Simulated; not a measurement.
# CuI: stress in a strained cell, part 2 of 2

CuI is deformed so: equal xx and yy strain of +1 %. What stress and forces result, by LAPW, PAW and all-electron datasets made for the crystal?

DFT PBE; a database cell (COD). «Crystal datasets» are all-electron PAW datasets made for this crystal. The steps go on from the part before.

## Step 5: All-electron PAW on datasets made for the crystal

input.yaml

```yaml
crystal:
  lattice:
    - [4.3531002229, 0.0, 0.0]
    - [-2.1765501115, 3.7698953782, 0.0]
    - [0.0, 0.0, 7.09]
  atoms:
    - { symbol: Cu, position: [0.3333333333, 0.6666666667, 0.0] }
    - { symbol: Cu, position: [0.6666666667, 0.3333333333, 0.5] }
    - { symbol: I, position: [0.3333333333, 0.6666666667, 0.385] }
    - { symbol: I, position: [0.6666666667, 0.3333333333, 0.885] }
kpoints:
  mp_grid: { grid: [11, 11, 6] }
scf:
  occupations: { method: fermi_dirac, width: 0.03 }
hamiltonian:
  xc: pbe
  pseudopotentials: { kind: all_electron, datasets: crystal }
output:
  forces: true
  stress: true
  eigenvalues: true
  efg: { contact_densities: true }
```

The run is started by

```sh
> dft run input.yaml --threads 1 --pin off --max-ram 4096MiB --backend cpu --events-out ev --progress --plain --runs-dir out
```

The log of the run:

```text
hamiltonian.pseudopotentials.datasets: crystal makes datasets for this crystal and solves the spheres of its atoms anew in each pass: cutoff 220.0 eV, the density's 1100.0 eV; for an error of 0.50 meV an atom under PBE, 2.0 meV for the cell; an energy difference from a run of another recipe may be off by several times the error for the cell, under r2SCAN by more, where some 0.1 meV an atom stays at smaller errors; Cu in spheres of 1.376 Å, 11 of its electrons in bands, 8 on its site; I in spheres of 1.265 Å, 7 of its electrons in bands, 10 on its site; only band paths and densities of states list, in semicore columns, the levels of the semicore shells that are solved separately: 3s of Cu, 3p of Cu, 4d of I
I: output.efg is read without spin–orbit coupling, which moves field gradients at and beside such atoms by some per cent and up to a factor of two; PAW files take it under magnetization.noncollinear and magnetization.spin_orbit
Engine: dft
Pseudopotentials: kind: all_electron
Pseudopotential: Cu, paw, valence charge 19, recommended cutoff 220 eV (normal), Koelling and Harmon's equation, gaussian nucleus
Pseudopotential: I, paw, valence charge 17, recommended cutoff 220 eV (normal), Koelling and Harmon's equation, gaussian nucleus
Functional definition: PBE
  parameter kappa = 0.804
  parameter beta = 0.06672455060314922
  exchange = pbe_x(kappa = kappa, mu = beta*pi^2/3)
  correlation = pbe_c(beta = beta)
Crystal: 4 atoms, lattice volume = 116.352 Å³
Basis set: ecut = 220 eV, 845 PW (Γ), exchange–correlation on 48×48×80 points (8 copies of the dense FFT grid, shifted against one another)
Bands: 22, of which v1, the nominal top of the filled ones, is band 18 counted from 1 (17 counted from 0)
Symmetry: 12 space group operations
Space group: P63mc (ITA 186), of the structure as read, at distance tolerance 4.9e-5 Å
k-points: 64 of 726 (time reversal used)
Non-local potential: Cu, projectors of the file, l = 0: 1, l = 1: 1, l = 2: 2
Non-local potential: I, projectors of the file, l = 0: 1, l = 1: 1
PAW form: soft (Blöchl's): semilocal exchange-correlation on the pseudo side does not see the compensation charge
PAW one-centre angular grid: Cu, 590 points (default); XC on its mesh's 1925 points in the sphere
PAW one-centre angular grid: I, 110 points (default); XC on its mesh's 1831 points in the sphere
Initial density: superposition of atomic densities (neutral atoms: chi_scale 0, normalization atom)
Initial wavefunctions: pseudopotential atomic-orbital guess
Functional: x = pbe(κ = 0.804, μ = 0.2195149727645171), c = pbe(β = 0.06672455060314922)
iter 1 solved again at ethr=6.53e-3 eV; its pass at ethr=1.00e-1 eV (dr2=2.35e0 eV) is discarded
SCF iter   1: F=—  HF=-477353.143615 eV  |F-HF|=—  |Δ(HF+E_count)|=         —  Δρ=3.45e-2  dr2=1.43e0  ethr=6.53e-3  ⟨swp⟩=4.8  Hψ=8394  notcnv=0
preconditioner: auto → Resta (q_TF=auto, 2.244 Å⁻¹)  ε∞=9.8  [insulator: Δε(μ)=0.417 eV  Ē_g=6.949 eV  σ=0.030 eV  W_gap=1.00  n_scr=22 (ndim 8)  ℏωp=20.7 eV  f_vac=0.029  D(μ)=0.00/eV (n_scr^D=0)  ε∞_Penn≈9.8]
SCF iter   2: F=—  HF=-477353.193902 eV  |F-HF|=—  |Δ(HF+E_count)|=   5.03e-2  Δρ=1.26e-2  dr2=1.92e-1  ethr=3.97e-3  ⟨swp⟩=3.9  Hψ=4134  notcnv=0  defer=2
SCF iter   3: F=—  HF=-477352.912176 eV  |F-HF|=—  |Δ(HF+E_count)|=   2.82e-1  Δρ=1.28e-2  dr2=1.84e-1  ethr=5.32e-4  ⟨swp⟩=4.3  Hψ=4636  notcnv=0  defer=5
iter 4 solved again at ethr=4.65e-5 eV; its pass at ethr=5.10e-4 eV (dr2=1.67e-2 eV) is discarded
SCF iter   4: F=—  HF=-477352.882900 eV  |F-HF|=—  |Δ(HF+E_count)|=   2.93e-2  Δρ=3.61e-3  dr2=1.48e-2  ethr=4.65e-5  ⟨swp⟩=3.1  Hψ=6211  notcnv=0  defer=7
eigensolver tolerance schedule: the retry pair's looser diagonalisation over-reported the residual by 0.13 of it (diagonalisation noise at 0.15 of the residual, at the tolerance the schedule requests for it); recorded, not acted on — ethr = c·dr2/N_el stays at c = 1.0e-1
SCF iter   5: F=—  HF=-477352.882619 eV  |F-HF|=—  |Δ(HF+E_count)|=   2.81e-4  Δρ=1.41e-3  dr2=2.59e-3  ethr=4.10e-5  ⟨swp⟩=2.7  Hψ=2754  notcnv=0  defer=5
SCF iter   6: F=—  HF=-477352.885090 eV  |F-HF|=—  |Δ(HF+E_count)|=   2.47e-3  Δρ=6.86e-4  dr2=8.59e-4  ethr=7.19e-6  ⟨swp⟩=3.2  Hψ=4216  notcnv=0  defer=8
SCF iter   7: F=—  HF=-477352.885244 eV  |F-HF|=—  |Δ(HF+E_count)|=   1.53e-4  Δρ=2.95e-4  dr2=2.14e-4  ethr=2.39e-6  ⟨swp⟩=2.9  Hψ=2697  notcnv=0  defer=5
SCF iter   8: F=—  HF=-477352.885345 eV  |F-HF|=—  |Δ(HF+E_count)|=   1.01e-4  Δρ=1.60e-4  dr2=3.36e-5  ethr=5.93e-7  ⟨swp⟩=3.8  Hψ=3703  notcnv=0  defer=4
SCF iter   9: F=—  HF=-477352.885355 eV  |F-HF|=—  |Δ(HF+E_count)|=   1.03e-5  Δρ=1.10e-4  dr2=1.51e-5  ethr=9.34e-8  ⟨swp⟩=2.0  Hψ=2572  notcnv=0  defer=2
SCF iter  10: F=—  HF=-477352.885354 eV  |F-HF|=—  |Δ(HF+E_count)|=   1.27e-6  Δρ=1.24e-5  dr2=2.72e-7  ethr=4.20e-8  ⟨swp⟩=3.4  Hψ=3553  notcnv=0  defer=1
SCF iter  11: F=—  HF=-477352.885354 eV  |F-HF|=—  |Δ(HF+E_count)|=   3.49e-7  Δρ=4.51e-6  dr2=3.34e-8  ethr=7.55e-10  ⟨swp⟩=3.0  Hψ=3600  notcnv=0  defer=2
SCF iter  12: F=—  HF=-477352.885387 eV  |F-HF|=—  |Δ(HF+E_count)|=   3.25e-5  Δρ=1.34e-5  dr2=6.69e-8  ethr=9.28e-11  ⟨swp⟩=4.0  Hψ=4361  notcnv=0  defer=1
SCF iter  13: F=—  HF=-477352.885392 eV  |F-HF|=—  |Δ(HF+E_count)|=   4.91e-6  Δρ=5.81e-5  dr2=4.67e-6  ethr=9.28e-11  ⟨swp⟩=5.2  Hψ=5470  notcnv=0
SCF iter  14: F=—  HF=-477352.885387 eV  |F-HF|=—  |Δ(HF+E_count)|=   4.65e-6  Δρ=7.56e-6  dr2=6.14e-8  ethr=9.28e-11  ⟨swp⟩=5.1  Hψ=5446  notcnv=0
SCF iter  15: F=-477352.885387 eV  HF=-477352.885387 eV  |F-HF|=1.35e-8  |Δ(HF+E_count)|=   6.70e-8  Δρ=2.24e-6  dr2=6.14e-9  ethr=9.28e-11  ⟨swp⟩=3.4  Hψ=3744  notcnv=0  defer=1
SCF 1 converged in 15 iterations: F = -477352.885375 eV  dr2 = 6.14e-9
  Residual-converged pass: ⟨swp⟩=3.1  Hψ=2683  notcnv=0  max |occ|·‖R‖ = 6.6e-6 eV (tolerance 6.7e-6 eV)  dr2=6.15e-9  dr2_onsite=1.04e-8  max |Δocc| = 7.5e-13
SCF converged after 15 iterations
Free energy (F): -477352.885375 eV
Harris-Foulkes:  -477352.885376 eV  (|F-HF|=1.35e-8)
Internal energy: -477352.885375 eV  (E = F + TS)
E sigma→0 (E₀):  -477352.885375 eV
Past the cutoff: the bands carry plane waves up to 1.75 times it, of which those up to 1.5 times it add -0.000516 eV an atom, each by itself; the spheres take 0.000473 eV an atom off the energy for waves past 1.75 times it
By the cutoff:   a pressure is off by up to 0.008 GPa (1.2 times the spheres' own share and the shells' term, over an atom's volume, and 0.004 GPa: a bound that held against runs at twice the plane waves)
Past the cutoffs: a stress includes 0.0028 GPa for waves and charges beyond them, in addition to the slope of what the spheres take
In the spheres:  the bands' charges fall short by 2.1e-7 e at most (sound up to 1e-3), those of shells solved beside the bands by 2.4e-7 e (sound up to 5e-4)
Fermi energy:    9.196380 eV
--- Per-component energies (eV) ---
  The terms above E_closure are by the made datasets' own strengths, without shells solved beside the bands.
--- Forces (eV/Å), atoms counted from 1 ---
  atom   1  Cu     0.00000000    -0.00000000     0.11185783
  atom   2  Cu    -0.00000000     0.00000000     0.11185783
  atom   3  I     -0.00000000     0.00000000    -0.11186168
  atom   4  I      0.00000000    -0.00000000    -0.11186168
  max |Σ_I F_I| component: 7.69e-6 eV/Å
--- Stress (GPa, compression-positive) ---
       -1.077248      -0.000000       0.000000
       -0.000000      -1.077248       0.000000
        0.000000       0.000000      -1.265733
  P = ⅓ Tr σ = -1.1401 GPa (-11.401 kbar)
  It holds what live shells' own plane waves past their cutoff add
--- PAW observables at the nuclei: V_zz in 10²¹ V/m², potentials from the cell's mean, atoms counted from 1 ---
  atom   1  Cu V_zz =    +0.549425   η = 0.0000   by run symmetry: allowed
            electrostatic potential = -3754.806399 V   contact ρ = 147614.382706 e/Å³
  atom   2  Cu V_zz =    +0.549425   η = 0.0000   by run symmetry: allowed
            electrostatic potential = -3754.806399 V   contact ρ = 147614.382706 e/Å³
  atom   3  I  V_zz =    -3.254628   η = 0.0000   by run symmetry: allowed
            electrostatic potential = -8887.158258 V   contact ρ = 1603732.075443 e/Å³
  atom   4  I  V_zz =    -3.254628   η = 0.0000   by run symmetry: allowed
            electrostatic potential = -8887.158258 V   contact ρ = 1603732.075443 e/Å³
--- Band table (eV; the first three rows and the last of 64) ---
  k-point 0: bands = ["-5.1801", "-4.6892", "3.3859", "5.0764", "5.0764", "5.1343", "5.1343", "5.3073", "6.9025", "6.9025", "7.0068", "7.0068", "7.0587", "8.0649", "8.0649", "8.5113", "8.6466", "8.6466", "9.7028", "10.4740"]
  k-point 1: bands = ["-5.1505", "-4.7258", "3.4993", "5.0792", "5.0792", "5.1293", "5.1293", "5.1575", "6.9118", "6.9118", "7.0025", "7.0025", "7.1127", "8.0986", "8.0986", "8.2255", "8.6023", "8.6023", "10.1056", "10.5242"]
  k-point 2: bands = ["-5.0673", "-4.8228", "3.8168", "4.7669", "5.0876", "5.0876", "5.1165", "5.1165", "6.9355", "6.9355", "6.9884", "6.9884", "7.2666", "7.8233", "8.1947", "8.1947", "8.4854", "8.4854", "10.6608", "10.6613"]
  k-point 63: bands = ["-4.5609", "-4.5609", "3.4720", "3.4720", "4.4436", "4.4436", "5.2880", "5.2880", "6.8527", "6.8527", "7.0100", "7.0100", "7.1222", "7.1222", "7.2556", "7.2556", "7.6831", "7.6831", "11.8710", "11.8710"]
```

It took 57 s on 1 thread of Arm Neoverse V1, shared host; peak memory 0.94 GiB.

This run gives: pressure -1.14 GPa; gap on the k mesh 1.06 eV; largest force 0.112 eV/Å; Vzz Cu1 0.55 (η = 0.00), I3 -3.25 (η = 0.00) (10²¹ V/m²).

## Step 6: Stress and forces compared

Stress (GPa, compression positive):

| method | xx | yy | zz | yz | xz | xy |
| --- | --- | --- | --- | --- | --- | --- |
| LAPW | -1.07 | -1.07 | -1.26 | 0.00 | 0.00 | 0.00 |
| PAW | -1.08 | -1.08 | -1.27 | 0.00 | 0.00 | 0.00 |
| crystal datasets | -1.08 | -1.08 | -1.27 | 0.00 | 0.00 | 0.00 |

Forces (eV/Å):

| atom | LAPW x | LAPW y | LAPW z | PAW x | PAW y | PAW z | crystal datasets x | crystal datasets y | crystal datasets z |
| --- | --- | --- | --- | --- | --- | --- | --- | --- | --- |
| Cu1 | 0.000 | 0.000 | 0.112 | 0.000 | 0.000 | 0.112 | 0.000 | 0.000 | 0.112 |
| Cu2 | 0.000 | 0.000 | 0.112 | 0.000 | 0.000 | 0.112 | 0.000 | 0.000 | 0.112 |
| I3 | 0.000 | 0.000 | -0.112 | 0.000 | 0.000 | -0.112 | 0.000 | 0.000 | -0.112 |
| I4 | 0.000 | 0.000 | -0.112 | 0.000 | 0.000 | -0.112 | 0.000 | 0.000 | -0.112 |

```
          method  pressure (GPa)  gap on the k mesh (eV)  largest force (eV/Å)  Vzz Cu1 (10²¹ V/m²)  Vzz I3 (10²¹ V/m²)  SCF cycles, all passes
            LAPW           -1.14                    1.06                 0.112                    –                   –                      11
             PAW           -1.15                    1.06                 0.112                 0.56               -3.26                       8
crystal datasets           -1.14                    1.06                 0.112                 0.55               -3.25                      15
```

## Step 7: What came out

The summary covers parts 1 to 2.

| quantity | value |
| --- | --- |
| pressure | LAPW -1.14, PAW -1.15, crystal datasets -1.14 GPa |
| largest shear or deviatoric stress (LAPW) | 0.13 GPa |

In words: The largest part of the stress beyond the pressure is 0.13 GPa in size, in the zz component; the atoms are carried along and not relaxed. No run of the undeformed cell stands beside it, so the pressure holds what the given cell had before the change. PAW: stress within 0.01 GPa of LAPW, forces within 1 meV/Å. Crystal datasets: stress within 0.01 GPa of LAPW, forces within 1 meV/Å. Spin-orbit coupling is left out, though the cell holds I; in elements this heavy it can shift bands and gaps by tenths of an eV.
